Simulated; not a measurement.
# N on Ta (111), part 2 of 3

The task, for Ta: compare the adsorption sites of N.

DFT PBEsol, scalar-relativistic, plane waves, PAW. The steps go on from the part before.

### Step 4. N at the hollow (nearest Ta) site

File input.yaml:

```yaml
crystal:
  lattice:
    - [2.952588334, 0.0, 0.0]
    - [-1.476294167, 2.5570165042, 0.0]
    - [0.0, 0.0, 26.2323348389]
  atoms:
    - { symbol: Ta, position: [0.6666666667, 0.3333333333, 0.3240275809] }
    - { symbol: Ta, position: [0.3333333333, 0.6666666667, 0.415928599] }
    - { symbol: Ta, position: [0.0, 0.0, 0.5077378576] }
    - { symbol: Ta, position: [0.6666666667, 0.3333333333, 0.5991526892] }
    - { symbol: "N", position: [0.0, 0.0, 0.6647206233] }
basis:
  ecutwfc: 420
kpoints:
  mp_grid: { grid: [12, 12, 1] }
hamiltonian:
  xc: pbesol
scf:
  occupations: { method: gaussian, width: 0.1 }
output:
  forces: true
  eigenvalues: true
  write_density: true
  write_potential: true
  elf: true
  volumetric_format: npy
relax:
  adjacent_minimum: "off"
  f_tol: 0.03
  max_steps: 70
  constraints: [{ sites: [0, 1] }]
efield:
  axis: 3
  dipole_correction: true
  ramp_width: 0.04
```

Command:

```sh
$ dft run input.yaml --threads 2 --pin off --max-ram 5120MiB --backend cpu --events-out ev --progress --plain --runs-dir out
```

Log:

```text
Warning: RAYON_NUM_THREADS=2 ignored (pool sized by the plan → 2); use --threads N
Engine: dft, aarch64-unknown-linux-gnu
Pseudopotentials: kind: paw
Pseudopotential: Ta, paw, valence charge 13, recommended cutoff 420 eV (normal), Ta.paw
Pseudopotential: N, paw, valence charge 5, recommended cutoff 420 eV (normal), N.paw
Functional definition: PBEsol
  exchange = pbesol_x
  correlation = pbesol_c
Crystal: 5 atoms, lattice volume = 198.049 Å³
Basis set: ecut = 420 eV, 3807 PW (Γ), exchange–correlation on 40×40×360 points (8 copies of the dense FFT grid, shifted against one another)
Bands: 35, of which v1, the nominal top of the filled ones, is band 29 counted from 1 (28 counted from 0)
Symmetry: 6 space group operations
Space group: P3m1 (ITA 156), of the structure as read, at distance tolerance 5.8e-5 Å
k-points: 19 of 144 (time reversal used)
Non-local potential: Ta, projectors of the file, l = 0: 3, l = 1: 2, l = 2: 2, l = 3: 1
Non-local potential: N, projectors of the file, l = 0: 2, l = 1: 2, l = 2: 1
PAW form: soft (Blöchl's): semilocal exchange-correlation on the pseudo side does not see the compensation charge
PAW frozen core: Ta, regenerated for the run's functional, and the local potential with it (the file was generated under x = pbe(κ = 0.804, μ = 0.2195149727645171), c = pbe(β = 0.06672455060314922))
PAW frozen core: N, regenerated for the run's functional, and the local potential with it (the file was generated under x = pbe(κ = 0.804, μ = 0.2195149727645171), c = pbe(β = 0.06672455060314922))
PAW one-centre angular grid: Ta, 590 points (default); XC on 64 Gauss nodes
PAW one-centre angular grid: N, 110 points (default); XC on 64 Gauss nodes
Initial density: superposition of atomic densities (neutral atoms: chi_scale 0, normalization atom), corrected by the library's trained network
Initial wavefunctions: pseudopotential atomic-orbital guess
Functional: x = pbesol(κ = 0.804, μ = 0.12345679012345678), c = pbesol(β = 0.046)
SCF iter   1: F=—  HF=-39599.955067 eV  |F-HF|=—  |Δ(HF+E_count)|=         —  Δρ=1.84e-2  dr2=3.26e1  ethr=1.77e-3  p=-0.119 e·Å  D=-1.08e-1 V/Å  ΔV_dip=2.85 eV  dr2_dipole=1.63e1  V_vac-E_F(+/−)=8.24/5.40 eV  ⟨swp⟩=8.8  Hψ=3457  notcnv=0
efield: sawtooth ramp at fractional position 0.9744 (placed from the atoms, in the widest stretch of the axis that holds none; the zero of the levels goes with the place), width 0.0400; the density the first Hamiltonian is built on has a dipole p = -0.119 e·Å; the dipole correction subtracts the counter field D = -1.08e-1 V/Å, which shifts the + side's vacuum level by +2.85 eV against the − side's; the planar-averaged density in the ramp window peaks in size at 3.9e-5 e/Å³
preconditioner: auto → LDOS  [metal: Δε(μ)=0.022 eV  Ē_g=4.515 eV  σ=0.100 eV  W_gap=0.13  n_scr=18 (ndim 8)  ℏωp=13.2 eV  f_vac=0.528  D(μ)=5.24/eV (n_scr^D=18)  β→1.0]
SCF iter   2: F=—  HF=-39599.778643 eV  |F-HF|=—  |Δ(HF+E_count)|=   1.76e-1  Δρ=1.36e-2  dr2=1.19e1  ethr=1.77e-3  p=-0.153 e·Å  D=-1.40e-1 V/Å  ΔV_dip=3.67 eV  dr2_dipole=6.56e0  V_vac-E_F(+/−)=8.01/4.34 eV  ⟨swp⟩=3.1  Hψ=1042  notcnv=0  defer=19
SCF iter   3: F=—  HF=-39599.655453 eV  |F-HF|=—  |Δ(HF+E_count)|=   1.23e-1  Δρ=2.10e-3  dr2=3.22e-2  ethr=1.77e-3  p=-0.136 e·Å  D=-1.24e-1 V/Å  ΔV_dip=3.27 eV  dr2_dipole=1.32e-2  V_vac-E_F(+/−)=8.07/4.80 eV  ⟨swp⟩=2.2  Hψ=733  notcnv=0  defer=19
SCF iter   4: F=—  HF=-39599.657659 eV  |F-HF|=—  |Δ(HF+E_count)|=   2.21e-3  Δρ=1.04e-3  dr2=6.65e-3  ethr=5.65e-5  p=-0.138 e·Å  D=-1.26e-1 V/Å  ΔV_dip=3.31 eV  dr2_dipole=5.76e-5  V_vac-E_F(+/−)=8.08/4.77 eV  ⟨swp⟩=2.1  Hψ=878  notcnv=0  defer=19
SCF iter   5: F=—  HF=-39599.657496 eV  |F-HF|=—  |Δ(HF+E_count)|=   1.63e-4  Δρ=4.50e-4  dr2=8.24e-4  ethr=1.17e-5  p=-0.139 e·Å  D=-1.27e-1 V/Å  ΔV_dip=3.32 eV  dr2_dipole=2.67e-4  V_vac-E_F(+/−)=8.05/4.73 eV  ⟨swp⟩=2.1  Hψ=804  notcnv=0  defer=19
SCF iter   6: F=—  HF=-39599.657519 eV  |F-HF|=—  |Δ(HF+E_count)|=   2.29e-5  Δρ=1.03e-4  dr2=8.31e-5  ethr=1.45e-6  p=-0.139 e·Å  D=-1.27e-1 V/Å  ΔV_dip=3.34 eV  dr2_dipole=3.36e-5  V_vac-E_F(+/−)=8.07/4.73 eV  ⟨swp⟩=2.2  Hψ=878  notcnv=0  defer=19
SCF iter   7: F=-39599.657529 eV  HF=-39599.657530 eV  |F-HF|=8.94e-7  |Δ(HF+E_count)|=   1.12e-5  Δρ=3.02e-5  dr2=2.90e-6  ethr=3.95e-8  p=-0.139 e·Å  D=-1.27e-1 V/Å  ΔV_dip=3.34 eV  dr2_dipole=4.34e-7  V_vac-E_F(+/−)=8.07/4.72 eV  ⟨swp⟩=23.6  Hψ=7435  notcnv=0
SCF 1 converged in 7 iterations: F = -39599.657529 eV  dr2 = 2.90e-6
  Residual-converged pass: ⟨swp⟩=1.1  Hψ=742  notcnv=0  max |occ|·‖R‖ = 7.0e-9 eV (tolerance 1.0e-8 eV)  dr2=2.90e-6  dr2_onsite=2.19e-8  max |Δocc| = 3.9e-10
relax step   1: F+E_penalty+E_count = -39599.65752910 eV  Δ(F+E_penalty+E_count) = +0.000e0 eV  max|allowed force component| = 5.182e0 eV/Å  Δτ_max = 0.0000 Å  (7 SCF iters, dr2 threshold 2.25e-5 eV, accepted)
Initial density: handed on by an earlier stage of this run
Initial wavefunctions: those handed on with the density
SCF iter   1: F=—  HF=-39602.268096 eV  |F-HF|=—  |Δ(HF+E_count)|=         —  Δρ=2.97e-2  dr2=6.02e0  ethr=3.10e-3  p=-0.139 e·Å  D=-1.27e-1 V/Å  ΔV_dip=3.34 eV  dr2_dipole=1.46e0  V_vac-E_F(+/−)=8.09/4.75 eV  ⟨swp⟩=6.7  Hψ=2198  notcnv=0  defer=11
efield: sawtooth ramp at fractional position 0.9744 (handed on by an earlier solve), width 0.0400; the density the first Hamiltonian is built on has a dipole p = -0.139 e·Å; the dipole correction subtracts the counter field D = -1.27e-1 V/Å, which shifts the + side's vacuum level by +3.34 eV against the − side's; the planar-averaged density in the ramp window peaks in size at 7.0e-6 e/Å³
preconditioner: auto → LDOS  [metal: Δε(μ)=0.016 eV  Ē_g=4.870 eV  σ=0.100 eV  W_gap=0.09  n_scr=18 (ndim 8)  ℏωp=13.2 eV  f_vac=0.534  D(μ)=7.55/eV (n_scr^D=62)  β→1.0]
SCF iter   2: F=—  HF=-39601.916565 eV  |F-HF|=—  |Δ(HF+E_count)|=   3.52e-1  Δρ=1.40e-2  dr2=6.41e-1  ethr=3.10e-3  p=-0.115 e·Å  D=-1.05e-1 V/Å  ΔV_dip=2.75 eV  dr2_dipole=1.80e-1  V_vac-E_F(+/−)=7.45/4.69 eV  ⟨swp⟩=2.4  Hψ=1154  notcnv=0  defer=22
SCF iter   3: F=—  HF=-39601.894417 eV  |F-HF|=—  |Δ(HF+E_count)|=   2.21e-2  Δρ=3.50e-3  dr2=5.66e-2  ethr=1.12e-3  p=-0.118 e·Å  D=-1.08e-1 V/Å  ΔV_dip=2.83 eV  dr2_dipole=6.05e-3  V_vac-E_F(+/−)=7.54/4.71 eV  ⟨swp⟩=2.4  Hψ=1081  notcnv=0  defer=21
SCF iter   4: F=—  HF=-39601.888683 eV  |F-HF|=—  |Δ(HF+E_count)|=   5.73e-3  Δρ=6.28e-4  dr2=7.61e-4  ethr=9.93e-5  p=-0.114 e·Å  D=-1.04e-1 V/Å  ΔV_dip=2.73 eV  dr2_dipole=4.15e-6  V_vac-E_F(+/−)=7.44/4.71 eV  ⟨swp⟩=2.9  Hψ=1046  notcnv=0  defer=21
SCF iter   5: F=—  HF=-39601.888688 eV  |F-HF|=—  |Δ(HF+E_count)|=   4.71e-6  Δρ=1.34e-4  dr2=4.68e-5  ethr=1.75e-7  p=-0.114 e·Å  D=-1.04e-1 V/Å  ΔV_dip=2.73 eV  dr2_dipole=3.66e-6  V_vac-E_F(+/−)=7.44/4.70 eV  ⟨swp⟩=23.2  Hψ=8532  notcnv=0
SCF iter   6: F=-39601.888705 eV  HF=-39601.888705 eV  |F-HF|=3.59e-7  |Δ(HF+E_count)|=   1.71e-5  Δρ=5.24e-5  dr2=7.26e-6  ethr=8.21e-8  p=-0.114 e·Å  D=-1.04e-1 V/Å  ΔV_dip=2.73 eV  dr2_dipole=4.59e-7  V_vac-E_F(+/−)=7.43/4.70 eV  ⟨swp⟩=16.9  Hψ=7305  notcnv=0
SCF 2 converged in 6 iterations: F = -39601.888705 eV  dr2 = 7.26e-6
  Residual-converged pass: ⟨swp⟩=1.1  Hψ=742  notcnv=0  max |occ|·‖R‖ = 7.1e-9 eV (tolerance 1.0e-8 eV)  dr2=7.26e-6  dr2_onsite=9.95e-8  max |Δocc| = 7.3e-11
relax step   2: F+E_penalty+E_count = -39601.88870477 eV  Δ(F+E_penalty+E_count) = -2.231e0 eV  max|allowed force component| = 5.819e0 eV/Å  Δτ_max = 0.1949 Å  (6 SCF iters, dr2 threshold 1.00e-4 eV, accepted)
SCF iter   1: F=—  HF=-39603.388196 eV  |F-HF|=—  |Δ(HF+E_count)|=         —  Δρ=2.02e-2  dr2=4.41e0  ethr=3.10e-3  p=-0.114 e·Å  D=-1.04e-1 V/Å  ΔV_dip=2.73 eV  dr2_dipole=1.85e0  V_vac-E_F(+/−)=7.30/4.57 eV  ⟨swp⟩=6.4  Hψ=2564  notcnv=0  defer=3
efield: sawtooth ramp at fractional position 0.9744 (handed on by an earlier solve), width 0.0400; the density the first Hamiltonian is built on has a dipole p = -0.114 e·Å; the dipole correction subtracts the counter field D = -1.04e-1 V/Å, which shifts the + side's vacuum level by +2.73 eV against the − side's; the planar-averaged density in the ramp window peaks in size at 8.4e-6 e/Å³
preconditioner: auto → LDOS  [metal: Δε(μ)=0.018 eV  Ē_g=5.303 eV  σ=0.100 eV  W_gap=0.10  n_scr=18 (ndim 8)  ℏωp=13.2 eV  f_vac=0.538  D(μ)=6.76/eV (n_scr^D=38)  β→1.0]
SCF iter   2: F=—  HF=-39603.255119 eV  |F-HF|=—  |Δ(HF+E_count)|=   1.33e-1  Δρ=1.72e-2  dr2=8.77e-1  ethr=3.10e-3  p=-0.037 e·Å  D=-3.41e-2 V/Å  ΔV_dip=0.89 eV  dr2_dipole=2.09e-1  V_vac-E_F(+/−)=5.55/4.65 eV  ⟨swp⟩=2.8  Hψ=1152  notcnv=0  defer=21
SCF iter   3: F=—  HF=-39603.147791 eV  |F-HF|=—  |Δ(HF+E_count)|=   1.07e-1  Δρ=6.74e-3  dr2=9.08e-2  ethr=1.54e-3  p=-0.054 e·Å  D=-4.93e-2 V/Å  ΔV_dip=1.29 eV  dr2_dipole=1.03e-3  V_vac-E_F(+/−)=5.98/4.69 eV  ⟨swp⟩=2.5  Hψ=967  notcnv=0  defer=24
SCF iter   4: F=—  HF=-39603.130027 eV  |F-HF|=—  |Δ(HF+E_count)|=   1.78e-2  Δρ=7.16e-4  dr2=1.39e-3  ethr=1.59e-4  p=-0.049 e·Å  D=-4.46e-2 V/Å  ΔV_dip=1.17 eV  dr2_dipole=1.77e-4  V_vac-E_F(+/−)=5.86/4.69 eV  ⟨swp⟩=2.7  Hψ=1132  notcnv=0  defer=24
SCF iter   5: F=—  HF=-39603.130063 eV  |F-HF|=—  |Δ(HF+E_count)|=   3.66e-5  Δρ=1.83e-4  dr2=1.00e-4  ethr=2.43e-6  p=-0.050 e·Å  D=-4.60e-2 V/Å  ΔV_dip=1.21 eV  dr2_dipole=1.66e-5  V_vac-E_F(+/−)=5.90/4.70 eV  ⟨swp⟩=2.9  Hψ=928  notcnv=0  defer=24
SCF iter   6: F=-39603.130110 eV  HF=-39603.130115 eV  |F-HF|=4.56e-6  |Δ(HF+E_count)|=   5.13e-5  Δρ=5.39e-5  dr2=1.05e-5  ethr=1.75e-7  p=-0.051 e·Å  D=-4.62e-2 V/Å  ΔV_dip=1.21 eV  dr2_dipole=7.80e-7  V_vac-E_F(+/−)=5.91/4.70 eV  ⟨swp⟩=21.2  Hψ=7655  notcnv=0
SCF 3 converged in 6 iterations: F = -39603.130110 eV  dr2 = 1.05e-5
relax step   3: F+E_penalty+E_count = -39603.13011009 eV  Δ(F+E_penalty+E_count) = -1.241e0 eV  max|allowed force component| = 8.499e-1 eV/Å  Δτ_max = 0.1930 Å  (6 SCF iters, dr2 threshold 1.00e-4 eV, accepted)
[... 11 lines left out ...]
relax step   4: F+E_penalty+E_count = -39602.93479071 eV  Δ(F+E_penalty+E_count) = +1.953e-1 eV  max|allowed force component| = 2.731e0 eV/Å  Δτ_max = 0.1907 Å  (7 SCF iters, dr2 threshold 4.51e-5 eV, rejected (line search))
[... 12 lines left out ...]
relax step   5: F+E_penalty+E_count = -39603.19059674 eV  Δ(F+E_penalty+E_count) = -6.049e-2 eV  max|allowed force component| = 1.711e-1 eV/Å  Δτ_max = 0.0929 Å  (9 SCF iters, accepted)
[... 12 lines left out ...]
relax step   6: F+E_penalty+E_count = -39603.19397810 eV  Δ(F+E_penalty+E_count) = -3.381e-3 eV  max|allowed force component| = 3.620e-2 eV/Å  Δτ_max = 0.0600 Å  (7 SCF iters, dr2 threshold 1.83e-6 eV, accepted)
SCF iter   1: F=—  HF=-39603.194307 eV  |F-HF|=—  |Δ(HF+E_count)|=         —  Δρ=6.10e-4  dr2=3.74e-3  ethr=3.33e-5  p=-0.049 e·Å  D=-4.47e-2 V/Å  ΔV_dip=1.17 eV  dr2_dipole=7.19e-4  V_vac-E_F(+/−)=5.88/4.70 eV  ⟨swp⟩=2.0  Hψ=1226  notcnv=0
efield: sawtooth ramp at fractional position 0.9744 (handed on by an earlier solve), width 0.0400; the density the first Hamiltonian is built on has a dipole p = -0.049 e·Å; the dipole correction subtracts the counter field D = -4.47e-2 V/Å, which shifts the + side's vacuum level by +1.17 eV against the − side's; the planar-averaged density in the ramp window peaks in size at 8.5e-6 e/Å³
preconditioner: auto → LDOS  [metal: Δε(μ)=0.006 eV  Ē_g=5.305 eV  σ=0.100 eV  W_gap=0.04  n_scr=18 (ndim 8)  ℏωp=13.2 eV  f_vac=0.545  D(μ)=7.36/eV (n_scr^D=62)  β→1.0]
SCF iter   2: F=—  HF=-39603.194059 eV  |F-HF|=—  |Δ(HF+E_count)|=   2.48e-4  Δρ=2.14e-4  dr2=2.40e-4  ethr=6.55e-6  p=-0.049 e·Å  D=-4.47e-2 V/Å  ΔV_dip=1.17 eV  dr2_dipole=1.65e-6  V_vac-E_F(+/−)=5.88/4.71 eV  ⟨swp⟩=2.0  Hψ=910  notcnv=0
SCF iter   3: F=—  HF=-39603.194081 eV  |F-HF|=—  |Δ(HF+E_count)|=   2.18e-5  Δρ=9.15e-5  dr2=5.74e-5  ethr=4.22e-7  p=-0.049 e·Å  D=-4.45e-2 V/Å  ΔV_dip=1.17 eV  dr2_dipole=5.84e-6  V_vac-E_F(+/−)=5.87/4.71 eV  ⟨swp⟩=2.9  Hψ=903  notcnv=0
SCF iter   4: F=—  HF=-39603.194137 eV  |F-HF|=—  |Δ(HF+E_count)|=   5.66e-5  Δρ=2.63e-5  dr2=4.22e-6  ethr=1.01e-7  p=-0.049 e·Å  D=-4.46e-2 V/Å  ΔV_dip=1.17 eV  dr2_dipole=4.41e-7  V_vac-E_F(+/−)=5.88/4.71 eV  ⟨swp⟩=2.6  Hψ=873  notcnv=0
SCF iter   5: F=—  HF=-39603.194138 eV  |F-HF|=—  |Δ(HF+E_count)|=   1.21e-6  Δρ=9.96e-6  dr2=2.29e-7  ethr=7.40e-9  p=-0.049 e·Å  D=-4.46e-2 V/Å  ΔV_dip=1.17 eV  dr2_dipole=3.80e-8  V_vac-E_F(+/−)=5.88/4.71 eV  ⟨swp⟩=3.0  Hψ=1011  notcnv=0
SCF iter   6: F=-39603.194139 eV  HF=-39603.194139 eV  |F-HF|=9.75e-9  |Δ(HF+E_count)|=   1.02e-6  Δρ=2.29e-6  dr2=2.98e-8  ethr=1.75e-10  p=-0.049 e·Å  D=-4.46e-2 V/Å  ΔV_dip=1.17 eV  dr2_dipole=9.58e-9  V_vac-E_F(+/−)=5.88/4.71 eV  ⟨swp⟩=17.2  Hψ=6025  notcnv=0
SCF 7 converged in 6 iterations: F = -39603.194139 eV  dr2 = 2.98e-8
relax step   7: F+E_penalty+E_count = -39603.19413936 eV  Δ(F+E_penalty+E_count) = -1.613e-4 eV  max|allowed force component| = 2.150e-3 eV/Å  Δτ_max = 0.0083 Å  (6 SCF iters, accepted)
WARN: The output density's exchange-correlation potential varies sharply where the density is thin. Do not read a vacuum level from v_tot or v_xc, or from such a field of the output density. On a cell that repeats whose density bears no net charge and no dipole along the vacuum's axis use v_es (v_loc + v_h of the components); under efield.dipole_correction with no amplitude use v_es + v_field, which holds any external_charges[].barrier, or the levels of the report's work_function block, which leave it out; under a non-zero efield.amplitude the vacuum is tilted and has no level; on a cell that repeats and bears such a dipole with no correction it is tilted too, and efield.dipole_correction with no amplitude gives each side of its ramp a level where efield: is served; in a cell that repeats whose density bears a net charge (total_charge, or a fill off its count) it is curved and has none; of a slab under crystal.periodic whose density bears no net charge use v_es, which has a level on each side, short of where the two are joined; of another it falls or rises all the way out and has none; of a slab beside external_charges read slab_vacuum_level instead, which it has where they leave it neutral. The grid or the basis barely resolves most such structure, and the values can differ between equally converged runs; as a rule a tighter scf.convergence.dr2_threshold does not remove it. Where the density itself ripples (under the LDA too) a higher basis.ecutwfc lessens it. The files hold the spikes' plane waves up to the density's cutoff. Files: v_tot_of_output_density and the like, and their columns of v_z.tsv (output.write_potential); v_xc_of_output_density and the like, and their columns of v_comp_z.tsv (output.write_potential_components). Measured: with its Gaussian average of σ = 0.25 Å subtracted twice, the exchange-correlation potential is over 0.1 eV at 1 of the grid points where the equally averaged density (valence and model cores) is under 1e-3 e/Å³, and 0.115 eV at the most among them, at an averaged density of 1.3e-8 e/Å³. The input density's (outcome.potential() and, of a run that writes arrays, v_tot and v_xc) is over 0.1 eV, so measured, at 82 points of its own thin density, 0.217 eV at the most. See output.write_potential in the manual, Limitations
SCF converged after 6 iterations
Free energy (F): -39603.194139 eV
Harris-Foulkes:  -39603.194139 eV  (|F-HF|=9.75e-9)
Internal energy: -39603.157273 eV  (E = F + TS)
E sigma→0 (E₀):  -39603.175706 eV
Entropy (-TS):   -0.036866 eV (-7.373 meV/atom)
Fermi energy:    4.048580 eV
Dipole field:    D = -0.044740 V/Å  (p = -0.048967 e·Å, saw-weighted, corrected)
Work function:   Φ+ = 5.8794 eV   Φ− = 4.7058 eV
Levels:          The Fermi level and band energies are counted from a zero that moves with the ramp; work functions are not
--- Per-component energies (eV) ---
  E_band       = -1221.858286
  E_kinetic    = 1592.015149
  E_local      = -64604.552518  (includes V_loc(G=0)·N_el)
  E_nonlocal   = 116.248504
  E_hartree    = 31521.139834
  E_xc         = -924.702593
  E_vxc        = -887.474956  (∫ρ·V_xc dr)
  E_paw        = -33212.506535  (= ΣΔE_a)
  E_vpaw       = -479.449905  (= ΣTr[D̂ρ^β])
  E_aug_tail   = 0.000666  (compensation charges beyond the density's cutoff)
  E_efield     = 0.001095  (sawtooth field / dipole correction)
  E_vefield    = -0.940753  (∫n·V_field dr)
  E_ewald      = 25908.316439
  E_core_change = 0.882685  (= ΣΔE_core)
  E_smearing   = -0.036866  (= −TS)
  E_closure    = -0.000000  (closes the sum)
  Σ components = -39603.194139   (vs F -39603.194139, Δ=0.00e0)
--- Forces (eV/Å), atoms counted from 1 ---
  atom   1  Ta     0.00000000    -0.00000000    -0.03088835
  atom   2  Ta     0.00000000    -0.00000000     0.02993467
  atom   3  Ta     0.00000000     0.00000000    -0.00133513
  atom   4  Ta     0.00000000     0.00000000     0.00214981
  atom   5  N      0.00000000     0.00000000     0.00025237
  max |Σ_I F_I| component: 1.13e-4 eV/Å
--- Band table (eV; the first three rows and the last of 19) ---
  k-point 0: bands = ["-63.6728", "-63.6433", "-63.5297", "-63.3524", "-30.5315", "-30.3866", "-30.0411", "-29.9490", "-29.9490", "-29.6755", "-29.6755", "-29.6647", "-29.5964", "-29.5964", "-29.4100", "-29.4100", "-11.3453", "-3.5932", "-2.2164", "-1.6926", "-0.9584", "-0.6245", "-0.6245", "2.2591", "3.4108", "3.8796", "4.3342", "4.4392", "4.4392", "4.7369", "4.7369", "4.9327", "4.9327", "6.0733", "6.0733"]
  k-point 1: bands = ["-63.6675", "-63.6385", "-63.5254", "-63.3481", "-30.5132", "-30.3751", "-30.0646", "-30.0077", "-29.9659", "-29.7335", "-29.6917", "-29.6861", "-29.6304", "-29.6085", "-29.4669", "-29.4230", "-11.2386", "-3.3556", "-2.0496", "-1.5256", "-0.8802", "-0.6198", "-0.5222", "2.3273", "3.2893", "3.8554", "3.9526", "4.3785", "4.5802", "4.6618", "4.7668", "4.9008", "5.1527", "5.7786", "6.0008"]
  k-point 2: bands = ["-63.6531", "-63.6254", "-63.5136", "-63.3363", "-30.4636", "-30.3526", "-30.2441", "-30.0566", "-30.0116", "-29.8748", "-29.8117", "-29.7353", "-29.6645", "-29.6419", "-29.6046", "-29.4585", "-10.9722", "-2.7162", "-1.8126", "-1.1834", "-0.7973", "-0.2655", "0.0405", "2.2959", "2.9022", "3.3012", "3.6676", "3.9995", "4.2819", "4.6013", "5.2159", "5.3197", "5.3404", "5.6885", "6.0552"]
  k-point 18: bands = ["-63.5836", "-63.5622", "-63.4568", "-63.2796", "-30.8170", "-30.6293", "-30.3531", "-30.3361", "-30.3295", "-30.1745", "-30.1670", "-30.0828", "-30.0209", "-29.9277", "-29.7962", "-29.7404", "-10.0706", "-1.4709", "0.3370", "0.3514", "1.5731", "1.5738", "1.6962", "1.9969", "2.2762", "2.3329", "3.0453", "3.5315", "3.7882", "3.8935", "4.1771", "4.8695", "6.1748", "6.4977", "7.3906"]
--- Relaxed structure (7 steps of the walk, 6 accepted, 0 SCFs on fresh bases) ---
  F+E_penalty+E_count = -39603.19413936 eV   max|allowed force component| = 2.150e-3 eV/Å
  atoms:
    - { symbol: Ta, position: [0.6666666666666666, 0.33333333333333326, 0.3240275809] }
    - { symbol: Ta, position: [0.3333333333333333, 0.6666666666666667, 0.41592859900000007] }
    - { symbol: Ta, position: [-2.3296897642269846e-17, -1.4027253225464926e-17, 0.5097810668298584] }
    - { symbol: Ta, position: [0.6666666666666666, 0.33333333333333326, 0.6082445136913721] }
    - { symbol: N, position: [-2.75376176981952e-17, -2.2508693337315635e-17, 0.6444241391106145] }
```

Run time: 56 s. Hardware: 2 threads of Arm Neoverse V1, shared host; peak memory 0.46 GiB.

Step by step:

| step | E - E(step 1) (eV/cell) | largest force component (eV/Å) |
| --- | --- | --- |
| 1 | 0.0000 | 5.1821 |
| 2 | -2.2312 | 5.8190 |
| 3 | -3.4726 | 0.8499 |
| 4 | -3.2773 | 2.7310 |
| 5 | -3.5331 | 0.1711 |
| 6 | -3.5364 | 0.0362 |
| 7 | -3.5366 | 0.0022 |

Step 1 is the start. Step 4 was tried and not accepted.

From the log: work function 5.88 eV (top face), 4.71 eV (bottom face); dipole along +c -0.049 e·Å per cell.

Density in a lattice plane of the grid's cell (edges 2.95 and 26.23 Å, at 1.000 of the third edge), which holds Ta and N.

Values in e/Å³, 12 rows by 6 columns:
```
0.00 0.00 0.00 0.00 0.00 0.00
0.00 0.00 0.00 0.00 0.00 0.00
0.00 0.00 0.00 0.00 0.00 0.00
1.53 0.76 0.18 0.08 0.18 0.76
0.22 0.23 0.31 0.42 0.31 0.23
4.19 3.67 0.57 0.28 0.57 3.67
0.27 0.31 0.67 1.26 0.67 0.31
0.23 0.28 0.59 1.08 0.59 0.28
0.02 0.02 0.02 0.02 0.02 0.02
0.00 0.00 0.00 0.00 0.00 0.00
0.00 0.00 0.00 0.00 0.00 0.00
0.00 0.00 0.00 0.00 0.00 0.00
```
Columns run along the first of these edges and rows up along the second, over one cell in 6 and 12 even steps from the bottom left corner. Atoms in the plane (fractional): Ta at (1.00, 0.51), N at (1.00, 0.64).

ELF in the same plane.

Values, 12 rows by 6 columns:
```
0.00 0.00 0.00 0.00 0.00 0.00
0.00 0.00 0.00 0.00 0.00 0.00
0.00 0.00 0.00 0.00 0.00 0.00
0.82 0.83 0.53 0.09 0.53 0.83
0.44 0.30 0.15 0.21 0.15 0.30
0.24 0.69 0.25 0.32 0.25 0.69
0.58 0.31 0.29 0.49 0.29 0.31
0.44 0.26 0.26 0.44 0.26 0.26
0.36 0.30 0.20 0.17 0.20 0.30
0.00 0.00 0.00 0.00 0.00 0.00
0.00 0.00 0.00 0.00 0.00 0.00
0.00 0.00 0.00 0.00 0.00 0.00
```
Columns run along the first of these edges and rows up along the second, over one cell in 6 and 12 even steps from the bottom left corner. Atoms in the plane (fractional): Ta at (1.00, 0.51), N at (1.00, 0.64).

Both are smooth fields of the valence electrons: close to the nuclei they are not physical.

Outside the cores ELF peaks at 0.85 beside N, off the lines to its neighbours, 0.6 Å from N; 0.72 between the atoms, 1.6 Å from Ta.

[end of part 2 of 3]
